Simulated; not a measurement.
# Be5Sn2Cl2: a trial structure relaxed

The task: take a trial cell of Be5Sn2Cl2 to zero force and stress.

Method: DFT PBE, scalar-relativistic, plane waves, PAW.

### Step 1. The system as given

Symmetry: P4/mmm, No. 123, tetragonal system. Conventional cell: a = 3.983 Å, b = 3.983 Å, c = 8.111 Å, α = 90.00°, β = 90.00°, γ = 90.00°. Be (site symmetry 2mm) has 2 Cl at 2.01 Å in its first shell of neighbours. Be (site symmetry 4/mmm) has 2 Cl at 1.92 Å in its first shell of neighbours. Sn (site symmetry 4/mmm) is surrounded by 8 Be at 2.74 Å. Around Sn (site symmetry 4/mmm) lie 12 Be at 2.82 to 2.94 Å. Cl (site symmetry 4mm) is surrounded by 5 Be at 1.92 to 2.01 Å.

Coordinates:

```
CELL_PARAMETERS angstrom
3.98255 0.00000 0.00000
0.00000 3.98255 0.00000
0.00000 0.00000 8.11130
ATOMIC_POSITIONS crystal
Be 0.00000 0.50000 0.76739
Be 0.00000 0.50000 0.23261
Be 0.50000 0.50000 0.50000
Be 0.50000 0.00000 0.76739
Be 0.50000 0.00000 0.23261
Sn 0.00000 0.00000 0.00000
Sn 0.00000 0.00000 0.50000
Cl 0.50000 0.50000 0.73685
Cl 0.50000 0.50000 0.26315
```

A structure generator made this guess: species swapped into a database cell of Rb2Bi2O5 (P4/mmm, No. 123), with Sn on the Rb sites, Cl on the Bi sites and Be on the O sites. Lengths come from tabulated atomic sizes and are only a guess.

### Step 2. Probe: one point on a coarse mesh

Contents of input.yaml:

```yaml
crystal:
  lattice:
    - [3.98255024, 0.0, 0.0]
    - [0.0, 3.98255024, 0.0]
    - [0.0, 0.0, 8.11129973]
  atoms:
    - { symbol: Be, position: [0.0, 0.5, 0.76738846] }
    - { symbol: Be, position: [0.0, 0.5, 0.23261154] }
    - { symbol: Be, position: [0.5, 0.5, 0.5] }
    - { symbol: Be, position: [0.5, 0.0, 0.76738846] }
    - { symbol: Be, position: [0.5, 0.0, 0.23261154] }
    - { symbol: Sn, position: [0.0, 0.0, 0.0] }
    - { symbol: Sn, position: [0.0, 0.0, 0.5] }
    - { symbol: Cl, position: [0.5, 0.5, 0.73685443] }
    - { symbol: Cl, position: [0.5, 0.5, 0.26314557] }
basis:
  ecutwfc: 420
kpoints:
  mp_grid: { grid: [4, 4, 2] }
hamiltonian:
  xc: pbe
scf:
  occupations: { method: gaussian, width: 0.1 }
  lower_state_search: "off"
output:
  forces: true
  stress: true
  eigenvalues: true
```

On the command line:

```
dft run input.yaml --threads 1 --pin off --max-ram 2560MiB --backend cpu --events-out ev --progress --plain --runs-dir out
```

The log of the run (excerpt; [...] marks lines left out):

```text
Warning: RAYON_NUM_THREADS=1 ignored (pool sized by the plan → 1); use --threads N
[...]
Pseudopotentials: kind: paw
Pseudopotential: Be, paw, valence charge 2, recommended cutoff 420 eV (normal), Be.paw
Pseudopotential: Sn, paw, valence charge 14, recommended cutoff 420 eV (normal), Sn.paw
Pseudopotential: Cl, paw, valence charge 7, recommended cutoff 420 eV (normal), Cl.paw
Functional definition: PBE
[...]
Crystal: 9 atoms, lattice volume = 128.651 Å³
Basis set: ecut = 420 eV, 2499 PW (Γ), exchange–correlation on 54×54×120 points (8 copies of the dense FFT grid, shifted against one another)
Bands: 35, of which v1, the nominal top of the filled ones, is band 26 counted from 1 (25 counted from 0)
[...]
Entropy (-TS):   -0.016943 eV (-1.883 meV/atom)
Fermi energy:    10.225074 eV
[...]
--- Forces (eV/Å), atoms counted from 1 ---
  atom   1  Be    -0.00000000     0.00000000     0.67020783
  atom   2  Be    -0.00000000     0.00000000    -0.67020783
  atom   3  Be     0.00000000     0.00000000     0.00000000
  atom   4  Be     0.00000000     0.00000000     0.67020783
  atom   5  Be     0.00000000     0.00000000    -0.67020783
  atom   6  Sn    -0.00000000     0.00000000     0.00000000
  atom   7  Sn    -0.00000000    -0.00000000     0.00000000
  atom   8  Cl     0.00000000     0.00000000     0.58574440
[...]
--- Stress (GPa, compression-positive) ---
       15.977542       0.000000       0.000000
        0.000000      15.977542       0.000000
        0.000000       0.000000       3.747891
  P = ⅓ Tr σ = 11.9010 GPa (119.010 kbar)
--- Band table (eV; the first three rows and the last of 12) ---
[...]
```

Run time: 2.9 s. Hardware: 1 thread of Intel Xeon Platinum 8488C (Sapphire Rapids), shared host; peak memory 0.43 GiB.

The probe gives pressure 11.9 GPa, largest force 0.67 eV/Å, gap on this mesh none (metal). A guess like this is first relaxed loosely on the coarse mesh.

### Step 3. Rough relaxation on the coarse mesh

input.yaml, as its differences from that of step 2:

```diff
@@ -28 +28,6 @@
   eigenvalues: true
+relax:
+  adjacent_minimum: "off"
+  f_tol: 0.04
+  max_steps: 70
+  cell: { stress_tol: 0.4 }
```

On the command line:

```
dft run input.yaml --threads 1 --pin off --max-ram 2560MiB --backend cpu --events-out ev --progress --plain --runs-dir out
```

The log of the run:

```text
Warning: RAYON_NUM_THREADS=1 ignored (pool sized by the plan → 1); use --threads N
Engine: dft, x86_64-unknown-linux-gnu
[... 5 set-up lines as earlier in the session ...]
  parameter kappa = 0.804
  parameter beta = 0.06672455060314922
  exchange = pbe_x(kappa = kappa, mu = beta*pi^2/3)
  correlation = pbe_c(beta = beta)
Crystal: 9 atoms, lattice volume = 128.651 Å³
Basis set: ecut = 420 eV, 2499 PW (Γ), exchange–correlation on 54×54×120 points (8 copies of the dense FFT grid, shifted against one another)
Bands: 35, of which v1, the nominal top of the filled ones, is band 26 counted from 1 (25 counted from 0)
Symmetry: 16 space group operations
Space group: P4/mmm (ITA 123), of the structure as read, at distance tolerance 5.0e-5 Å
k-points: 12 of 32
Non-local potential: Be, projectors of the file, l = 0: 2, l = 1: 2, l = 2: 1
Non-local potential: Sn, projectors of the file, l = 0: 2, l = 1: 2, l = 2: 2, l = 3: 2
Non-local potential: Cl, projectors of the file, l = 0: 2, l = 1: 2, l = 2: 2
PAW form: soft (Blöchl's): semilocal exchange-correlation on the pseudo side does not see the compensation charge
PAW one-centre angular grid: Be, 110 points (default); XC on 64 Gauss nodes
PAW one-centre angular grid: Sn, 590 points (default); XC on 64 Gauss nodes
PAW one-centre angular grid: Cl, 110 points (default); XC on 64 Gauss nodes
Initial density: superposition of atomic densities (neutral atoms: chi_scale 0, normalization atom), corrected by the library's trained network
Initial wavefunctions: pseudopotential atomic-orbital guess
Functional: x = pbe(κ = 0.804, μ = 0.2195149727645171), c = pbe(β = 0.06672455060314922)
SCF iter   1: F=—  HF=-14663.265882 eV  |F-HF|=—  |Δ(HF+E_count)|=         —  Δρ=1.11e-2  dr2=4.72e-1  ethr=1.77e-3  ⟨swp⟩=10.4  Hψ=2513  notcnv=0
preconditioner: auto → Resta (q_TF=auto, 2.346 Å⁻¹)  ε∞=3.4  [insulator: Δε(μ)=0.194 eV  Ē_g=15.396 eV  σ=0.100 eV  W_gap=0.63  n_scr=30 (ndim 8)  ℏωp=23.6 eV  f_vac=0.001  D(μ)=1.57/eV (n_scr^D=2)  ε∞_Penn≈3.4]
SCF iter   2: F=—  HF=-14663.137748 eV  |F-HF|=—  |Δ(HF+E_count)|=   1.28e-1  Δρ=4.44e-3  dr2=5.15e-2  ethr=9.07e-4  ⟨swp⟩=2.1  Hψ=639  notcnv=0  defer=32
preconditioner: auto → Kerker (q_TF=auto, 2.346 Å⁻¹)  [metal: Δε(μ)=0.095 eV  Ē_g=15.223 eV  σ=0.100 eV  W_gap=0.47  n_scr=30 (ndim 8)  ℏωp=23.6 eV  f_vac=0.001  D(μ)=2.53/eV (n_scr^D=16)]
SCF iter   3: F=—  HF=-14663.124972 eV  |F-HF|=—  |Δ(HF+E_count)|=   1.28e-2  Δρ=1.47e-3  dr2=5.70e-3  ethr=9.90e-5  ⟨swp⟩=2.0  Hψ=474  notcnv=0  defer=32
SCF iter   4: F=—  HF=-14663.124303 eV  |F-HF|=—  |Δ(HF+E_count)|=   6.69e-4  Δρ=4.45e-4  dr2=6.98e-4  ethr=1.10e-5  ⟨swp⟩=2.1  Hψ=450  notcnv=0  defer=32
SCF iter   5: F=—  HF=-14663.124251 eV  |F-HF|=—  |Δ(HF+E_count)|=   5.15e-5  Δρ=9.32e-5  dr2=4.15e-5  ethr=1.34e-6  ⟨swp⟩=2.0  Hψ=481  notcnv=0  defer=32
SCF iter   6: F=—  HF=-14663.123980 eV  |F-HF|=—  |Δ(HF+E_count)|=   2.71e-4  Δρ=2.85e-5  dr2=1.46e-6  ethr=7.99e-8  ⟨swp⟩=2.0  Hψ=548  notcnv=0  defer=34
SCF iter   7: F=-14663.123980 eV  HF=-14663.123980 eV  |F-HF|=4.29e-8  |Δ(HF+E_count)|=   1.67e-7  Δρ=6.60e-6  dr2=9.14e-8  ethr=1.92e-10  ⟨swp⟩=9.2  Hψ=2262  notcnv=0
SCF 1 converged in 7 iterations: F = -14663.123980 eV  dr2 = 9.14e-8
relax step   1: F+E_penalty+E_count = -14663.12398015 eV  Δ(F+E_penalty+E_count) = +0.000e0 eV  max|allowed force component| = 6.702e-1 eV/Å  Δτ_max = 0.0000 Å  P = +11.901 GPa  Ω = 128.651 Å³  (7 SCF iters, dr2 threshold 1.00e-7 eV, accepted)
Crystal: 9 atoms, lattice volume = 131.334 Å³
Basis set: ecut = 420 eV, 2561 PW (Γ), exchange–correlation on 54×54×120 points (8 copies of the dense FFT grid, shifted against one another)
Initial density: handed on by an earlier stage of this run
Initial wavefunctions: those handed on with the density
iter 1 solved again at ethr=1.97e-4 eV; its pass at ethr=3.10e-3 eV (dr2=1.03e-1 eV) is discarded
SCF iter   1: F=—  HF=-14664.240533 eV  |F-HF|=—  |Δ(HF+E_count)|=         —  Δρ=9.41e-3  dr2=1.01e-1  ethr=1.97e-4  ⟨swp⟩=1.1  Hψ=2504  notcnv=0
preconditioner: auto → Kerker (q_TF=auto, 2.338 Å⁻¹)  [metal: Δε(μ)=0.037 eV  Ē_g=15.080 eV  σ=0.100 eV  W_gap=0.20  n_scr=36 (ndim 8)  ℏωp=23.4 eV  f_vac=0.000  D(μ)=2.96/eV (n_scr^D=16)]
SCF iter   2: F=—  HF=-14664.234414 eV  |F-HF|=—  |Δ(HF+E_count)|=   6.12e-3  Δρ=5.54e-3  dr2=4.27e-2  ethr=1.95e-4  ⟨swp⟩=1.0  Hψ=420  notcnv=0
SCF iter   3: F=—  HF=-14664.231905 eV  |F-HF|=—  |Δ(HF+E_count)|=   2.51e-3  Δρ=9.52e-4  dr2=3.36e-3  ethr=8.21e-5  ⟨swp⟩=2.8  Hψ=619  notcnv=0
SCF iter   4: F=—  HF=-14664.231962 eV  |F-HF|=—  |Δ(HF+E_count)|=   5.70e-5  Δρ=3.63e-4  dr2=5.99e-4  ethr=6.46e-6  ⟨swp⟩=2.2  Hψ=566  notcnv=0
SCF iter   5: F=—  HF=-14664.231769 eV  |F-HF|=—  |Δ(HF+E_count)|=   1.93e-4  Δρ=1.31e-4  dr2=5.52e-5  ethr=1.15e-6  ⟨swp⟩=2.1  Hψ=589  notcnv=0
SCF iter   6: F=—  HF=-14664.231772 eV  |F-HF|=—  |Δ(HF+E_count)|=   3.13e-6  Δρ=3.70e-5  dr2=2.16e-6  ethr=1.06e-7  ⟨swp⟩=2.1  Hψ=734  notcnv=0
SCF iter   7: F=-14664.231771 eV  HF=-14664.231771 eV  |F-HF|=1.88e-7  |Δ(HF+E_count)|=   1.03e-6  Δρ=9.91e-6  dr2=2.75e-7  ethr=1.73e-9  ⟨swp⟩=7.7  Hψ=1811  notcnv=0
the search or the solves at the SCF's close seem to have found levels that the self-consistency loop had missed (the run counts 2). By its estimate they hold under 1e-12 electrons; where the run keeps them, the occupations were computed again with them
SCF 2 converged in 7 iterations: F = -14664.231771 eV  dr2 = 2.75e-7
relax step   2: F+E_penalty+E_count = -14664.23177126 eV  Δ(F+E_penalty+E_count) = -1.108e0 eV  max|allowed force component| = 4.664e-1 eV/Å  Δτ_max = 0.1713 Å  P = +8.972 GPa  Ω = 131.334 Å³  energy of the carried Pulay correction = -4.802e-4 eV  (7 SCF iters, dr2 threshold 9.00e-7 eV, accepted)
Crystal: 9 atoms, lattice volume = 141.520 Å³
Basis set: ecut = 420 eV, 2753 PW (Γ), exchange–correlation on 54×54×120 points (8 copies of the dense FFT grid, shifted against one another)
iter 1 solved again at ethr=2.13e-4 eV; its pass at ethr=3.10e-3 eV (dr2=1.11e-1 eV) is discarded
SCF iter   1: F=—  HF=-14665.234952 eV  |F-HF|=—  |Δ(HF+E_count)|=         —  Δρ=6.14e-3  dr2=1.10e-1  ethr=2.13e-4  ⟨swp⟩=1.0  Hψ=2488  notcnv=0
preconditioner: auto → Resta (q_TF=auto, 2.309 Å⁻¹)  ε∞=3.3  [insulator: Δε(μ)=0.121 eV  Ē_g=14.800 eV  σ=0.100 eV  W_gap=0.57  n_scr=36 (ndim 8)  ℏωp=22.5 eV  f_vac=0.000  D(μ)=3.39/eV (n_scr^D=20)  ε∞_Penn≈3.3]
SCF iter   2: F=—  HF=-14665.207019 eV  |F-HF|=—  |Δ(HF+E_count)|=   2.79e-2  Δρ=2.73e-3  dr2=1.45e-2  ethr=2.12e-4  ⟨swp⟩=2.0  Hψ=593  notcnv=0
SCF iter   3: F=—  HF=-14665.204327 eV  |F-HF|=—  |Δ(HF+E_count)|=   2.69e-3  Δρ=9.31e-4  dr2=1.21e-3  ethr=2.80e-5  ⟨swp⟩=2.0  Hψ=523  notcnv=0
SCF iter   4: F=—  HF=-14665.204358 eV  |F-HF|=—  |Δ(HF+E_count)|=   3.07e-5  Δρ=1.78e-4  dr2=1.43e-4  ethr=2.33e-6  ⟨swp⟩=2.1  Hψ=545  notcnv=0
SCF iter   5: F=—  HF=-14665.204141 eV  |F-HF|=—  |Δ(HF+E_count)|=   2.17e-4  Δρ=6.36e-5  dr2=5.67e-6  ethr=2.75e-7  ⟨swp⟩=2.0  Hψ=536  notcnv=0
SCF iter   6: F=-14665.204143 eV  HF=-14665.204143 eV  |F-HF|=1.42e-8  |Δ(HF+E_count)|=   1.77e-6  Δρ=1.39e-5  dr2=1.81e-7  ethr=1.73e-9  ⟨swp⟩=8.0  Hψ=1923  notcnv=0
SCF 3 converged in 6 iterations: F = -14665.204143 eV  dr2 = 1.81e-7
relax step   3: F+E_penalty+E_count = -14665.20414254 eV  Δ(F+E_penalty+E_count) = -9.724e-1 eV  max|allowed force component| = 4.556e-1 eV/Å  Δτ_max = 0.0652 Å  P = +2.902 GPa  Ω = 141.520 Å³  energy of the carried Pulay correction = -2.216e-3 eV  (6 SCF iters, dr2 threshold 9.00e-7 eV, accepted)
[... from here on, the SCF cycles and remarks between the steps are left out ...]
relax step   4: F+E_penalty+E_count = -14665.95729332 eV  Δ(F+E_penalty+E_count) = -7.532e-1 eV  max|allowed force component| = 5.594e-1 eV/Å  Δτ_max = 0.0928 Å  P = +1.514 GPa  Ω = 143.064 Å³  energy of the carried Pulay correction = -2.468e-3 eV  (6 SCF iters, dr2 threshold 9.00e-7 eV, accepted)
relax step   5: F+E_penalty+E_count = -14666.36036479 eV  Δ(F+E_penalty+E_count) = -4.031e-1 eV  max|allowed force component| = 2.655e-1 eV/Å  Δτ_max = 0.1046 Å  P = +1.413 GPa  Ω = 142.287 Å³  energy of the carried Pulay correction = -2.341e-3 eV  (6 SCF iters, dr2 threshold 9.00e-7 eV, accepted)
relax step   6: F+E_penalty+E_count = -14666.38510435 eV  Δ(F+E_penalty+E_count) = -2.474e-2 eV  max|allowed force component| = 1.095e-1 eV/Å  Δτ_max = 0.0389 Å  P = +0.764 GPa  Ω = 143.591 Å³  energy of the carried Pulay correction = -2.553e-3 eV  (5 SCF iters, dr2 threshold 9.00e-7 eV, accepted)
relax step   7: F+E_penalty+E_count = -14666.39434466 eV  Δ(F+E_penalty+E_count) = -9.240e-3 eV  max|allowed force component| = 8.485e-2 eV/Å  Δτ_max = 0.0107 Å  P = +0.328 GPa  Ω = 144.731 Å³  energy of the carried Pulay correction = -2.737e-3 eV  (5 SCF iters, dr2 threshold 9.00e-7 eV, accepted)
relax step   8: F+E_penalty+E_count = -14666.40560033 eV  Δ(F+E_penalty+E_count) = -1.126e-2 eV  max|allowed force component| = 8.586e-2 eV/Å  Δτ_max = 0.0427 Å  P = -0.064 GPa  Ω = 146.465 Å³  energy of the carried Pulay correction = -3.013e-3 eV  (6 SCF iters, dr2 threshold 4.50e-7 eV, accepted)
relax step   9: F+E_penalty+E_count = -14666.40271973 eV  Δ(F+E_penalty+E_count) = +2.881e-3 eV  max|allowed force component| = 9.963e-2 eV/Å  Δτ_max = 0.0497 Å  P = -0.072 GPa  Ω = 147.540 Å³  energy of the carried Pulay correction = -3.182e-3 eV  (6 SCF iters, dr2 threshold 5.14e-7 eV, rejected (line search))
relax step  10: F+E_penalty+E_count = -14666.40793039 eV  Δ(F+E_penalty+E_count) = -2.330e-3 eV  max|allowed force component| = 1.733e-2 eV/Å  Δτ_max = 0.0231 Å  P = +0.050 GPa  Ω = 146.767 Å³  energy of the carried Pulay correction = -3.060e-3 eV  (7 SCF iters, accepted)
Basis set: ecut = 420 eV, 2871 PW (Γ), exchange–correlation on 64×64×96 points (8 copies of the dense FFT grid, shifted against one another)
Initial wavefunctions: pseudopotential atomic-orbital guess (no wavefunctions were taken with the density)
iter 1 solved again at ethr=1.60e-6 eV; its pass at ethr=3.10e-3 eV (dr2=8.34e-4 eV) is discarded
SCF iter   1: F=—  HF=-14666.432205 eV  |F-HF|=—  |Δ(HF+E_count)|=         —  Δρ=4.43e-4  dr2=4.84e-5  ethr=1.60e-6  ⟨swp⟩=2.4  Hψ=3187  notcnv=0
preconditioner: auto → Kerker (q_TF=auto, 2.295 Å⁻¹)  [metal: Δε(μ)=0.123 eV  Ē_g=14.748 eV  σ=0.100 eV  W_gap=0.48  n_scr=36 (ndim 8)  ℏωp=22.1 eV  f_vac=0.000  D(μ)=3.93/eV (n_scr^D=28)]
SCF iter   2: F=—  HF=-14666.432651 eV  |F-HF|=—  |Δ(HF+E_count)|=   4.46e-4  Δρ=2.33e-4  dr2=1.23e-5  ethr=9.31e-8  ⟨swp⟩=2.8  Hψ=743  notcnv=0
SCF iter   3: F=—  HF=-14666.432720 eV  |F-HF|=—  |Δ(HF+E_count)|=   6.90e-5  Δρ=3.03e-5  dr2=3.00e-7  ethr=2.37e-8  ⟨swp⟩=2.0  Hψ=613  notcnv=0
SCF iter   4: F=—  HF=-14666.432712 eV  |F-HF|=—  |Δ(HF+E_count)|=   8.44e-6  Δρ=3.90e-6  dr2=2.62e-8  ethr=5.77e-10  ⟨swp⟩=2.0  Hψ=623  notcnv=0
SCF iter   5: F=-14666.432712 eV  HF=-14666.432712 eV  |F-HF|=6.35e-10  |Δ(HF+E_count)|=   2.15e-9  Δρ=6.52e-7  dr2=1.08e-9  ethr=1.11e-11  ⟨swp⟩=7.4  Hψ=1619  notcnv=0
SCF 11 converged in 5 iterations: F = -14666.432712 eV  dr2 = 1.08e-9
relax step  11: F+E_penalty+E_count = -14666.43271154 eV  Δ(F+E_penalty+E_count) = -2.478e-2 eV  max|allowed force component| = 1.679e-2 eV/Å  Δτ_max = 0.0000 Å  P = +0.283 GPa  Ω = 146.767 Å³  stress off target by 3.96e-1 GPa  SCF on the basis re-selected at this cell (its energy is not comparable with the rows above)  (5 SCF iters)
basis re-selected at this cell: Δ(F+E_penalty+E_count) = -2.478e-2 eV, ΔP = +0.233 GPa vs the last step (what re-selecting the basis moved, of the pressure what is left beyond the Pulay correction that the steps carried, after the strain that the cell walked since its last selection, with what the two solves' SCF thresholds leave and, on support functions, any second-order correction that the steps lacked; it is no measure of the basis error at this ecutwfc). The dense FFT grid was sized anew with the basis: this SCF ran on 32×32×48 points, the steps before it on 27×27×60, so part of this shift can come from that change (see relax.cell in the input reference). This SCF's stress stands 3.96e-1 GPa from its target on what of the cell is left free (relax.cell.stress_tol is 4.00e-1 GPa) and its largest allowed force component is 1.68e-2 eV/Å (relax.f_tol is 4.00e-2 eV/Å): within both
SCF converged after 5 iterations
Free energy (F): -14666.432712 eV
Harris-Foulkes:  -14666.432712 eV  (|F-HF|=6.35e-10)
Internal energy: -14666.413101 eV  (E = F + TS)
E sigma→0 (E₀):  -14666.422906 eV
Entropy (-TS):   -0.019610 eV (-2.179 meV/atom)
Fermi energy:    8.550563 eV
--- Per-component energies (eV) ---
  E_band       = -204.046373
  E_kinetic    = 786.563044
  E_local      = -2595.281032  (includes V_loc(G=0)·N_el)
  E_nonlocal   = 15.497660
  E_hartree    = 1418.199713
  E_xc         = -1071.122442
  E_vxc        = -531.785835  (∫ρ·V_xc dr)
  E_paw        = -9890.885601  (= ΣΔE_a)
  E_vpaw       = -715.438511  (= ΣTr[D̂ρ^β])
  E_aug_tail   = 0.000176  (compensation charges beyond the density's cutoff)
  E_ewald      = -3329.384618
  E_smearing   = -0.019610  (= −TS)
  E_closure    = 0.000000  (closes the sum)
  Σ components = -14666.432712   (vs F -14666.432712, Δ=0.00e0)
--- Forces (eV/Å), atoms counted from 1 ---
  atom   1  Be    -0.00000000     0.00000000    -0.01679453
  atom   2  Be    -0.00000000     0.00000000     0.01679453
  atom   3  Be     0.00000000    -0.00000000     0.00000000
  atom   4  Be     0.00000000     0.00000000    -0.01679453
  atom   5  Be     0.00000000     0.00000000     0.01679453
  atom   6  Sn     0.00000000     0.00000000     0.00000000
  atom   7  Sn    -0.00000000     0.00000000     0.00000000
  atom   8  Cl     0.00000000     0.00000000    -0.01388095
  atom   9  Cl     0.00000000     0.00000000     0.01388095
  max |Σ_I F_I| component: 6.94e-18 eV/Å
--- Stress (GPa, compression-positive) ---
        0.395719       0.000000       0.000000
        0.000000       0.395719       0.000000
        0.000000       0.000000       0.057710
  P = ⅓ Tr σ = 0.2830 GPa (2.830 kbar)
--- Band table (eV; the first three rows and the last of 12) ---
  k-point 0: bands = ["-12.7487", "-12.7240", "-12.7240", "-12.7001", "-12.6972", "-12.3039", "-12.2936", "-12.2936", "-12.2358", "-12.2311", "-10.6509", "-10.1974", "-1.2144", "-0.3361", "0.2922", "0.2922", "1.1673", "1.1673", "1.7008", "2.8232", "4.0750", "5.8890", "6.6468", "6.6468", "8.1099", "8.1099", "8.6691", "9.0064", "9.4124", "10.6266", "11.0707", "11.0707", "11.5758", "11.7582", "12.9533"]
  k-point 1: bands = ["-12.7487", "-12.7226", "-12.7226", "-12.6972", "-12.6886", "-12.3157", "-12.2953", "-12.2953", "-12.2358", "-12.2311", "-10.6412", "-10.2104", "-1.1657", "0.3283", "0.4667", "0.4667", "0.6866", "0.9284", "0.9284", "2.0177", "5.9793", "6.7724", "6.7724", "7.1286", "7.1650", "7.8002", "8.3163", "8.3163", "10.2950", "10.5388", "10.8531", "10.8992", "10.8992", "12.5566", "12.5566"]
  k-point 2: bands = ["-12.7452", "-12.7252", "-12.7237", "-12.6988", "-12.6978", "-12.3031", "-12.2953", "-12.2935", "-12.2369", "-12.2288", "-10.6355", "-10.1876", "-1.4190", "-0.6817", "0.4145", "0.8119", "1.2059", "1.3313", "1.7194", "2.4868", "4.7474", "4.8388", "6.1157", "6.8751", "7.4532", "8.4712", "8.5458", "9.8051", "10.0123", "10.2041", "10.2917", "11.0894", "11.6063", "11.8620", "12.2334"]
  k-point 11: bands = ["-12.7341", "-12.7222", "-12.7222", "-12.7105", "-12.6810", "-12.3126", "-12.2972", "-12.2972", "-12.2423", "-12.2220", "-10.5859", "-10.1751", "-0.1731", "-0.1731", "-0.0304", "0.1384", "0.5181", "0.5181", "1.3694", "1.6834", "5.2052", "5.2052", "6.5890", "6.5890", "7.1684", "8.9806", "10.0561", "10.0561", "10.2152", "10.4170", "10.8025", "11.0884", "11.0884", "11.8772", "12.3756"]
--- Relaxed structure (10 steps of the walk, 9 accepted, 1 SCFs on fresh bases) ---
  F+E_penalty+E_count = -14666.43271154 eV   max|allowed force component| = 1.679e-2 eV/Å   (the final SCF, on the basis selected at the relaxed cell)
  cell:  # Å, volume = 146.7670 Å³
    - [4.640885316336169, 6.039503302336968e-33, 0.0]
    - [6.039503302336968e-33, 4.640885316336169, 0.0]
    - [0.0, 0.0, 6.8143869570904805]
  atoms:
    - { symbol: Be, position: [-7.65320223857054e-36, 0.5, 0.8244382310973524] }
    - { symbol: Be, position: [-2.8196422508713616e-35, 0.5, 0.17556176890264763] }
    - { symbol: Be, position: [0.5, 0.5, 0.5] }
    - { symbol: Be, position: [0.5, 2.968665866624195e-36, 0.8244382310973524] }
    - { symbol: Be, position: [0.5, 2.544814367947036e-35, 0.17556176890264763] }
    - { symbol: Sn, position: [1.655710091427739e-34, 2.9214400728996586e-36, -7.60409046351685e-19] }
    - { symbol: Sn, position: [2.8309239682610967e-35, -5.7208801786777776e-36, 0.5] }
    - { symbol: Cl, position: [0.5, 0.5, 0.7859019176760611] }
    - { symbol: Cl, position: [0.5, 0.5, 0.21409808232393882] }
```

Run time: 34 s. Hardware: 1 thread of Intel Xeon Platinum 8488C (Sapphire Rapids), shared host; peak memory 0.46 GiB.

Relaxation path:

| step | energy from step 1 (eV/cell) | largest force component (eV/Å) | pressure (GPa) | volume (Å³) |
| --- | --- | --- | --- | --- |
| 1 | 0.0000 | 0.6702 | 11.90 | 128.65 |
| 2 | -1.1078 | 0.4664 | 8.97 | 131.33 |
| 3 | -2.0802 | 0.4556 | 2.90 | 141.52 |
| 4 | -2.8333 | 0.5594 | 1.51 | 143.06 |
| 5 | -3.2364 | 0.2655 | 1.41 | 142.29 |
| 6 | -3.2611 | 0.1095 | 0.76 | 143.59 |
| 7 | -3.2704 | 0.0849 | 0.33 | 144.73 |
| 8 | -3.2816 | 0.0859 | -0.06 | 146.47 |
| 9 | -3.2787 | 0.0996 | -0.07 | 147.54 |
| 10 | -3.2839 | 0.0173 | 0.05 | 146.77 |
| 11 | -3.3087 | 0.0168 | 0.28 | 146.77 |

Step 1 is the start. Step 11 repeats the geometry before it on a plane-wave basis chosen anew for that cell, so its energy need not be comparable with the rows above. Step 9 was tried and not accepted.

|  | before | after | change |
| --- | --- | --- | --- |
| a (Å) | 3.983 | 4.641 | +16.5 % |
| b (Å) | 3.983 | 4.641 | +16.5 % |
| c (Å) | 8.111 | 6.814 | -16.0 % |
| volume (Å³/atom) | 14.29 | 16.31 | +14.1 % |
| shortest distance (Å) | 1.921 | 1.948 | +1.4 % |
| space group (0.01 Å) | P4/mmm | P4/mmm | same |

The run keeps the 16 symmetry operations of the start, so it could not have lowered the symmetry.

[end of part 1 of 3]
